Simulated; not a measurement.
# Hf2S: a frozen normal mode

This session takes Hf2S and sets out to trace the energy along mode 4.

Computed with an electronic-structure code (DFT PBEsol, scalar-relativistic, plane waves, PAW, unless a step's input says otherwise).

1 further run of the same task is left out (set aside as unsound or not needed). Runs told in other sessions of the task aren't counted.

### 1 Starting point

The structure is hexagonal, space group P6_3/mmc (No. 194). Conventional cell: a = 3.347 Å, b = 3.347 Å, c = 11.664 Å, α = 90.00°, β = 90.00°, γ = 120.00°. Around Hf (site symmetry 3m) lie 3 S at 2.60 Å. Around S (site symmetry -6m2) lie 6 Hf at 2.60 Å.

Coordinates:

```cif
data_structure
_symmetry_space_group_name_H-M 'P6_3/mmc'
_symmetry_Int_Tables_number 194
_cell_length_a 3.3465
_cell_length_b 3.3465
_cell_length_c 11.6642
_cell_angle_alpha 90.000
_cell_angle_beta 90.000
_cell_angle_gamma 120.000
_cell_volume 113.13
loop_
_atom_site_label
_atom_site_type_symbol
_atom_site_symmetry_multiplicity
_atom_site_Wyckoff_symbol
_atom_site_fract_x
_atom_site_fract_y
_atom_site_fract_z
_atom_site_occupancy
Hf1 Hf 4 f 0.66667 0.33333 0.89862 1
S1 S 2 b 0.00000 0.00000 0.75000 1
```

It goes back to an entry of the Materials Project, which need not be the stable form.

It is the result of an earlier relaxation at this level (volume 18.85 Å³/atom; gap on the mesh: none (metal)).

### 2 The reference cell

The reference gives a free energy of -64168.5495 eV, pressure 0.01 GPa, largest force 0.024 eV/Å and gap on the mesh none (metal). It was computed beforehand with the settings of the runs below.

### 3 Setting up a frozen normal mode

Mode 4 of the phonon run on this cell, counted from the lowest, is frozen in: each atom moves by x times its row below, so x is the largest displacement.

```
atom      ux      uy     uz
 Hf1  -0.707  -0.707  0.000
 Hf2   0.707   0.707  0.000
 Hf3  -0.707  -0.707  0.000
 Hf4   0.707   0.707  0.000
  S5  -0.681  -0.681  0.000
  S6   0.681   0.681  0.000
```

### 4 Point x = -0.200 Å

input.yaml reads:

```yaml
crystal:
  lattice:
    - [3.3465310252, 0.0, 0.0]
    - [-1.6732655126, 2.8981808824, 0.0]
    - [0.0, 0.0, 11.6642358425]
  atoms:
    - { symbol: Hf, position: [0.7333240539, 0.3821299275, 0.8986176343] }
    - { symbol: Hf, position: [0.2666759461, 0.6178700725, 0.3986176343] }
    - { symbol: Hf, position: [0.7333240539, 0.3821299275, 0.6013823657] }
    - { symbol: Hf, position: [0.2666759461, 0.6178700725, 0.1013823657] }
    - { symbol: S, position: [0.0642381414, 0.0470255833, 0.75] }
    - { symbol: S, position: [-0.0642381414, -0.0470255833, 0.25] }
basis:
  ecutwfc: 420
kpoints:
  mp_grid: { grid: [18, 18, 4] }
hamiltonian:
  xc: pbesol
scf:
  occupations: { method: gaussian, width: 0.15 }
output:
  forces: true
  stress: true
  eigenvalues: true
```

The run is started by

```sh
$ dft run input.yaml --threads 2 --pin off --max-ram 5120MiB --backend cpu --events-out ev --progress --plain --runs-dir out
```

Standard output (excerpt; [...] marks lines left out):

```text
Warning: RAYON_NUM_THREADS=2 ignored (pool sized by the plan → 2); use --threads N
[...]
Pseudopotentials: kind: paw
Pseudopotential: Hf, paw, valence charge 26, recommended cutoff 420 eV (normal), Hf.paw
Pseudopotential: S, paw, valence charge 6, recommended cutoff 420 eV (normal), S.paw
Functional definition: PBEsol
[...]
Crystal: 6 atoms, lattice volume = 113.130 Å³
Basis set: ecut = 420 eV, 2259 PW (Γ), exchange–correlation on 48×48×160 points (8 copies of the dense FFT grid, shifted against one another)
Bands: 70, of which v1, the nominal top of the filled ones, is band 58 counted from 1 (57 counted from 0)
Symmetry: 4 space group operations
Space group: P21/m (ITA 11), of the structure as read, at distance tolerance 4.8e-5 Å
k-points: 492 of 1296
[...]
SCF iter   1: F=—  HF=-64168.195762 eV  |F-HF|=—  |Δ(HF+E_count)|=         —  Δρ=5.31e-3  dr2=4.43e-2  ethr=1.77e-3  ⟨swp⟩=5.1  Hψ=111374  notcnv=0  defer=2
[...]
SCF iter   8: F=-64168.189376 eV  HF=-64168.189376 eV  |F-HF|=1.34e-9  |Δ(HF+E_count)|=   4.02e-9  Δρ=2.01e-6  dr2=4.67e-9  ethr=8.62e-11  ⟨swp⟩=8.5  Hψ=148098  notcnv=0
[...]
SCF converged after 8 iterations
Free energy (F): -64168.189376 eV
[...]
E sigma→0 (E₀):  -64168.174332 eV
Entropy (-TS):   -0.030087 eV (-5.015 meV/atom)
Fermi energy:    18.640046 eV
[...]
--- Forces (eV/Å), atoms counted from 1 ---
  atom   1  Hf    -0.76166306    -0.48555960    -0.39228927
  atom   2  Hf     0.76166306     0.48555960    -0.39228927
  atom   3  Hf    -0.76166306    -0.48555960     0.39228927
  atom   4  Hf     0.76166306     0.48555960     0.39228927
  atom   5  S     -0.04220415    -0.08130368    -0.00000000
  atom   6  S      0.04220415     0.08130368     0.00000000
[...]
--- Stress (GPa, compression-positive) ---
        1.252255       1.784152       0.000000
        1.784153      -2.627296      -0.000000
        0.000000      -0.000000       2.122125
  P = ⅓ Tr σ = 0.2490 GPa (2.490 kbar)
--- Band table (eV; the first three rows and the last of 492) ---
[...]
```

Run time: 43 s. Hardware: 2 threads of Intel Xeon 6975P-C (Granite Rapids), shared host; peak memory 2.4 GiB.

### 5 At x = 0.150 Å

input.yaml reads:

```yaml
crystal:
  lattice:
    - [3.3465310252, 0.0, 0.0]
    - [-1.6732655126, 2.8981808824, 0.0]
    - [0.0, 0.0, 11.6642358425]
  atoms:
    - { symbol: Hf, position: [0.6166736263, 0.2967358877, 0.8986176343] }
    - { symbol: Hf, position: [0.3833263737, 0.7032641123, 0.3986176343] }
    - { symbol: Hf, position: [0.6166736263, 0.2967358877, 0.6013823657] }
    - { symbol: Hf, position: [0.3833263737, 0.7032641123, 0.1013823657] }
    - { symbol: S, position: [-0.0481786061, -0.0352691875, 0.75] }
    - { symbol: S, position: [0.0481786061, 0.0352691875, 0.25] }
basis:
  ecutwfc: 420
kpoints:
  mp_grid: { grid: [18, 18, 4] }
hamiltonian:
  xc: pbesol
scf:
  occupations: { method: gaussian, width: 0.15 }
output:
  forces: true
  stress: true
  eigenvalues: true
```

The run is started by

```sh
$ dft run input.yaml --threads 2 --pin off --max-ram 5120MiB --backend cpu --events-out ev --progress --plain --runs-dir out
```

Standard output (excerpt; [...] marks lines left out):

```text
[...]
SCF converged after 8 iterations
Free energy (F): -64168.393111 eV
[...]
E sigma→0 (E₀):  -64168.379625 eV
Entropy (-TS):   -0.026973 eV (-4.495 meV/atom)
Fermi energy:    18.668029 eV
[...]
--- Forces (eV/Å), atoms counted from 1 ---
  atom   1  Hf     0.22809028     0.38798447    -0.17209637
  atom   2  Hf    -0.22809028    -0.38798447    -0.17209637
  atom   3  Hf     0.22809028     0.38798447     0.17209637
  atom   4  Hf    -0.22809028    -0.38798447     0.17209637
  atom   5  S      0.08174618     0.05959951     0.00000000
  atom   6  S     -0.08174618    -0.05959951    -0.00000000
[...]
--- Stress (GPa, compression-positive) ---
       -1.829863      -1.601212      -0.000000
       -1.601212       1.203406       0.000000
       -0.000000       0.000000       1.072745
  P = ⅓ Tr σ = 0.1488 GPa (1.488 kbar)
--- Band table (eV; the first three rows and the last of 492) ---
[...]
```

Wall time 43 s (2 threads of Intel Xeon 6975P-C (Granite Rapids), shared host); peak memory 2.4 GiB.

### 6 Point x = -0.100 Å

input.yaml reads:

```yaml
crystal:
  lattice:
    - [3.3465310252, 0.0, 0.0]
    - [-1.6732655126, 2.8981808824, 0.0]
    - [0.0, 0.0, 11.6642358425]
  atoms:
    - { symbol: Hf, position: [0.6999953603, 0.3577316304, 0.8986176343] }
    - { symbol: Hf, position: [0.3000046397, 0.6422683696, 0.3986176343] }
    - { symbol: Hf, position: [0.6999953603, 0.3577316304, 0.6013823657] }
    - { symbol: Hf, position: [0.3000046397, 0.6422683696, 0.1013823657] }
    - { symbol: S, position: [0.0321190707, 0.0235127917, 0.75] }
    - { symbol: S, position: [-0.0321190707, -0.0235127917, 0.25] }
basis:
  ecutwfc: 420
kpoints:
  mp_grid: { grid: [18, 18, 4] }
hamiltonian:
  xc: pbesol
scf:
  occupations: { method: gaussian, width: 0.15 }
output:
  forces: true
  stress: true
  eigenvalues: true
```

The run is started by

```sh
$ dft run input.yaml --threads 2 --pin off --max-ram 5120MiB --backend cpu --events-out ev --progress --plain --runs-dir out
```

Standard output (excerpt; [...] marks lines left out):

```text
[...]
SCF converged after 8 iterations
Free energy (F): -64168.463321 eV
[...]
E sigma→0 (E₀):  -64168.449325 eV
Entropy (-TS):   -0.027992 eV (-4.665 meV/atom)
Fermi energy:    18.705662 eV
[...]
--- Forces (eV/Å), atoms counted from 1 ---
  atom   1  Hf    -0.33401193    -0.25735584    -0.07812593
  atom   2  Hf     0.33401193     0.25735584    -0.07812593
  atom   3  Hf    -0.33401193    -0.25735584     0.07812593
  atom   4  Hf     0.33401193     0.25735584     0.07812593
  atom   5  S     -0.03152795    -0.04411745    -0.00000000
  atom   6  S      0.03152795     0.04411745     0.00000000
[...]
--- Stress (GPa, compression-positive) ---
        0.848330       1.019171       0.000000
        1.019171      -1.279030      -0.000000
        0.000000      -0.000000       0.642125
  P = ⅓ Tr σ = 0.0705 GPa (0.705 kbar)
--- Band table (eV; the first three rows and the last of 492) ---
[...]
```

Wall time 43 s (2 threads of Intel Xeon 6975P-C (Granite Rapids), shared host); peak memory 2.3 GiB.

### 7 x = 0.050 Å

input.yaml reads:

```yaml
crystal:
  lattice:
    - [3.3465310252, 0.0, 0.0]
    - [-1.6732655126, 2.8981808824, 0.0]
    - [0.0, 0.0, 11.6642358425]
  atoms:
    - { symbol: Hf, position: [0.6500023199, 0.3211341848, 0.8986176343] }
    - { symbol: Hf, position: [0.3499976801, 0.6788658152, 0.3986176343] }
    - { symbol: Hf, position: [0.6500023199, 0.3211341848, 0.6013823657] }
    - { symbol: Hf, position: [0.3499976801, 0.6788658152, 0.1013823657] }
    - { symbol: S, position: [-0.0160595354, -0.0117563958, 0.75] }
    - { symbol: S, position: [0.0160595354, 0.0117563958, 0.25] }
basis:
  ecutwfc: 420
kpoints:
  mp_grid: { grid: [18, 18, 4] }
hamiltonian:
  xc: pbesol
scf:
  occupations: { method: gaussian, width: 0.15 }
output:
  forces: true
  stress: true
  eigenvalues: true
  write_density: true
  write_potential: true
  elf: true
  volumetric_format: npy
```

The run is started by

```sh
$ dft run input.yaml --threads 2 --pin off --max-ram 5120MiB --backend cpu --events-out ev --progress --plain --runs-dir out
```

Standard output:

```text
[... 33 lines left out ...]
SCF 1 converged in 8 iterations: F = -64168.530390 eV  dr2 = 1.02e-8
SCF converged after 8 iterations
Free energy (F): -64168.530390 eV
Harris-Foulkes:  -64168.530390 eV  (|F-HF|=5.03e-9)
Internal energy: -64168.502499 eV  (E = F + TS)
E sigma→0 (E₀):  -64168.516445 eV
Entropy (-TS):   -0.027891 eV (-4.649 meV/atom)
Fermi energy:    18.724496 eV
--- Per-component energies (eV) ---
  E_band       = 118.400983
  E_kinetic    = 1916.289435
  E_local      = -22003.472253  (includes V_loc(G=0)·N_el)
  E_nonlocal   = -4898.422282
  E_hartree    = 10338.841276
  E_xc         = -1386.874538
  E_vxc        = -1243.819056  (∫ρ·V_xc dr)
  E_paw        = -28396.516558  (= ΣΔE_a)
  E_vpaw       = 5670.146219  (= ΣTr[D̂ρ^β])
  E_aug_tail   = -0.000002  (compensation charges beyond the density's cutoff)
  E_ewald      = -19743.475841
  E_core_change = 5.128265  (= ΣΔE_core)
  E_smearing   = -0.027891  (= −TS)
  E_closure    = 0.000000  (closes the sum)
  Σ components = -64168.530390   (vs F -64168.530390, Δ=0.00e0)
--- Forces (eV/Å), atoms counted from 1 ---
  atom   1  Hf     0.11064001     0.13032170     0.00007151
  atom   2  Hf    -0.11064001    -0.13032170     0.00007151
  atom   3  Hf     0.11064001     0.13032170    -0.00007151
  atom   4  Hf    -0.11064001    -0.13032170    -0.00007151
  atom   5  S      0.02582151     0.02246310     0.00000000
  atom   6  S     -0.02582151    -0.02246310    -0.00000000
  max |Σ_I F_I| component: 3.12e-17 eV/Å
--- Stress (GPa, compression-positive) ---
       -0.642119      -0.558063      -0.000000
       -0.558063       0.449038       0.000000
       -0.000000       0.000000       0.261796
  P = ⅓ Tr σ = 0.0229 GPa (0.229 kbar)
--- Band table (eV; the first three rows and the last of 492) ---
  k-point 0: bands = ["-43.3694", "-43.3658", "-43.3215", "-43.3178", "-12.4525", "-12.3170", "-11.9852", "-11.8910", "-11.8801", "-11.8710", "-11.8599", "-11.8373", "-11.7948", "-11.7827", "-11.7711", "-11.7598", "3.2384", "3.3689", "6.6549", "6.6566", "6.6592", "6.6672", "6.6700", "6.6701", "6.6716", "6.6725", "6.6766", "6.6769", "6.6818", "6.6823", "6.6944", "6.7001", "6.7018", "6.7034", "6.7048", "6.7058", "6.7061", "6.7072", "6.7112", "6.7126", "6.7181", "6.7211", "6.7460", "6.7461", "6.7495", "6.7496", "10.7690", "11.6973", "14.1964", "15.2550", "15.2553", "15.4404", "15.4468", "15.6528", "17.2261", "18.5970", "18.6945", "19.1682", "19.2265", "19.2610", "19.3284", "19.5189", "19.6185", "20.4927", "20.6826", "21.3440", "21.6808", "21.7581", "21.8462", "21.9827"]
  k-point 1: bands = ["-43.3689", "-43.3663", "-43.3209", "-43.3183", "-12.4370", "-12.3435", "-11.9569", "-11.8895", "-11.8818", "-11.8698", "-11.8617", "-11.8542", "-11.7929", "-11.7845", "-11.7693", "-11.7614", "3.2570", "3.3493", "6.6560", "6.6580", "6.6606", "6.6644", "6.6667", "6.6689", "6.6721", "6.6727", "6.6758", "6.6761", "6.6827", "6.6848", "6.6925", "6.6979", "6.7041", "6.7056", "6.7057", "6.7065", "6.7077", "6.7078", "6.7114", "6.7122", "6.7166", "6.7195", "6.7460", "6.7461", "6.7495", "6.7496", "10.8760", "11.5167", "14.4435", "15.2811", "15.2818", "15.4035", "15.4151", "15.4670", "17.3127", "18.0343", "19.1209", "19.1412", "19.1998", "19.2491", "19.3813", "19.7609", "19.8964", "20.6078", "20.6886", "20.8898", "21.3636", "21.3764", "21.6424", "21.9448"]
  k-point 2: bands = ["-43.3677", "-43.3677", "-43.3196", "-43.3196", "-12.3951", "-12.3951", "-11.9010", "-11.9010", "-11.8857", "-11.8857", "-11.8656", "-11.8656", "-11.7886", "-11.7886", "-11.7652", "-11.7652", "3.3027", "3.3027", "6.6594", "6.6594", "6.6618", "6.6618", "6.6643", "6.6643", "6.6739", "6.6739", "6.6742", "6.6742", "6.6850", "6.6850", "6.6937", "6.6937", "6.7071", "6.7071", "6.7074", "6.7074", "6.7079", "6.7079", "6.7132", "6.7132", "6.7152", "6.7152", "6.7460", "6.7460", "6.7496", "6.7496", "11.1635", "11.1635", "14.9698", "14.9698", "15.3457", "15.3457", "15.3491", "15.3491", "17.5826", "17.5826", "19.1204", "19.1204", "19.1467", "19.1467", "20.1139", "20.1139", "20.3019", "20.3019", "20.4224", "20.4224", "21.2657", "21.2657", "21.5320", "21.5320"]
  k-point 491: bands = ["-43.3311", "-43.3311", "-43.3165", "-43.3165", "-12.3371", "-12.3371", "-12.3198", "-12.3198", "-12.0160", "-12.0160", "-11.9849", "-11.9849", "-11.9175", "-11.9175", "-11.8391", "-11.8391", "4.4125", "4.4125", "6.6582", "6.6582", "6.6715", "6.6715", "6.6766", "6.6766", "6.6863", "6.6863", "6.6878", "6.6878", "6.7000", "6.7000", "6.7014", "6.7014", "6.7081", "6.7081", "6.7112", "6.7112", "6.7126", "6.7126", "6.7184", "6.7184", "6.7223", "6.7223", "6.7283", "6.7283", "6.7459", "6.7459", "11.2589", "11.2589", "12.8312", "12.8312", "14.4902", "14.4902", "16.3611", "16.3611", "16.9735", "16.9735", "17.7737", "17.7737", "18.9912", "18.9912", "20.2342", "20.2342", "22.6523", "22.6523", "23.1606", "23.1606", "23.3776", "23.3776", "23.8393", "23.8393"]
```

Run time: 56 s. Hardware: 2 threads of Intel Xeon 6975P-C (Granite Rapids), shared host; peak memory 2.3 GiB.

Density in a lattice plane of the grid's cell (edges 3.35 and 11.66 Å, at 0.012 of the third edge), which holds S.

Values in e/Å³, 12 rows by 6 columns:
```
0.13 0.16 0.49 1.20 0.52 0.16
0.61 0.44 0.27 0.28 0.28 0.45
0.13 1.12 0.39 0.16 0.43 1.11
0.61 0.44 0.27 0.28 0.28 0.45
0.13 0.16 0.49 1.18 0.51 0.16
0.14 0.15 0.19 0.22 0.20 0.15
0.13 0.16 0.34 0.77 0.41 0.16
0.62 0.47 0.26 0.23 0.24 0.42
0.11 1.08 0.46 0.15 0.35 1.09
0.61 0.47 0.26 0.23 0.24 0.42
0.13 0.15 0.35 0.78 0.41 0.16
0.14 0.15 0.19 0.22 0.20 0.15
```
Columns run along the first of these edges and rows up along the second, over one cell in 6 and 12 even steps from the bottom left corner. Atoms in the plane (fractional): S at (0.98, 0.75), S at (0.02, 0.25).

ELF in the same plane.

Ten even steps from ' ' (0.02) to '@' (0.83):
```
++--..::..--
::..::==::..
##==......++
%%@@++..++@@
  %%%%::%%%%
%%@@++..++@@
##==......++
::..::==::..
++--..::..--
##**--::--**
++==::::..--
::....--::..
##++......==
%%@@**..==@@
  ##%%::##@@
%%@@**..++@@
##++......==
::....--::..
++==::::..--
##**--::--**
```
Columns run along the first of these edges and rows up along the second, over one cell in 6 and 20 even steps from the bottom left corner. Atoms in the plane (fractional): S at (0.98, 0.75), S at (0.02, 0.25).

Both are smooth fields of the valence electrons: close to the nuclei they are not physical.

Maxima of ELF outside the ion cores: 0.87 beside S, off the lines to its neighbours, 0.8 Å from S; 0.87 in the shell around S, 0.8 Å from S; 0.84 between the atoms, 1.9 Å from Hf.

### 8 At x = 0.200 Å

input.yaml reads:

```yaml
crystal:
  lattice:
    - [3.3465310252, 0.0, 0.0]
    - [-1.6732655126, 2.8981808824, 0.0]
    - [0.0, 0.0, 11.6642358425]
  atoms:
    - { symbol: Hf, position: [0.6000092795, 0.2845367392, 0.8986176343] }
    - { symbol: Hf, position: [0.3999907205, 0.7154632608, 0.3986176343] }
    - { symbol: Hf, position: [0.6000092795, 0.2845367392, 0.6013823657] }
    - { symbol: Hf, position: [0.3999907205, 0.7154632608, 0.1013823657] }
    - { symbol: S, position: [-0.0642381414, -0.0470255833, 0.75] }
    - { symbol: S, position: [0.0642381414, 0.0470255833, 0.25] }
basis:
  ecutwfc: 420
kpoints:
  mp_grid: { grid: [18, 18, 4] }
hamiltonian:
  xc: pbesol
scf:
  occupations: { method: gaussian, width: 0.15 }
output:
  forces: true
  stress: true
  eigenvalues: true
```

The run is started by

```sh
$ dft run input.yaml --threads 2 --pin off --max-ram 5120MiB --backend cpu --events-out ev --progress --plain --runs-dir out
```

Standard output (excerpt; [...] marks lines left out):

```text
[...]
SCF converged after 8 iterations
Free energy (F): -64168.284755 eV
[...]
E sigma→0 (E₀):  -64168.270389 eV
Entropy (-TS):   -0.028732 eV (-4.789 meV/atom)
Fermi energy:    18.621554 eV
[...]
--- Forces (eV/Å), atoms counted from 1 ---
  atom   1  Hf     0.24712036     0.51150113    -0.30735861
  atom   2  Hf    -0.24712036    -0.51150113    -0.30735861
  atom   3  Hf     0.24712036     0.51150113     0.30735861
  atom   4  Hf    -0.24712036    -0.51150113     0.30735861
  atom   5  S      0.10109076     0.07060309     0.00000000
  atom   6  S     -0.10109076    -0.07060309    -0.00000000
[...]
--- Stress (GPa, compression-positive) ---
       -2.360065      -2.049232      -0.000000
       -2.049232       1.442006       0.000000
       -0.000000       0.000000       1.721440
  P = ⅓ Tr σ = 0.2678 GPa (2.678 kbar)
--- Band table (eV; the first three rows and the last of 492) ---
[...]
```

Wall time 43 s (2 threads of Intel Xeon 6975P-C (Granite Rapids), shared host); peak memory 2.4 GiB.

[end of part 1 of 2]
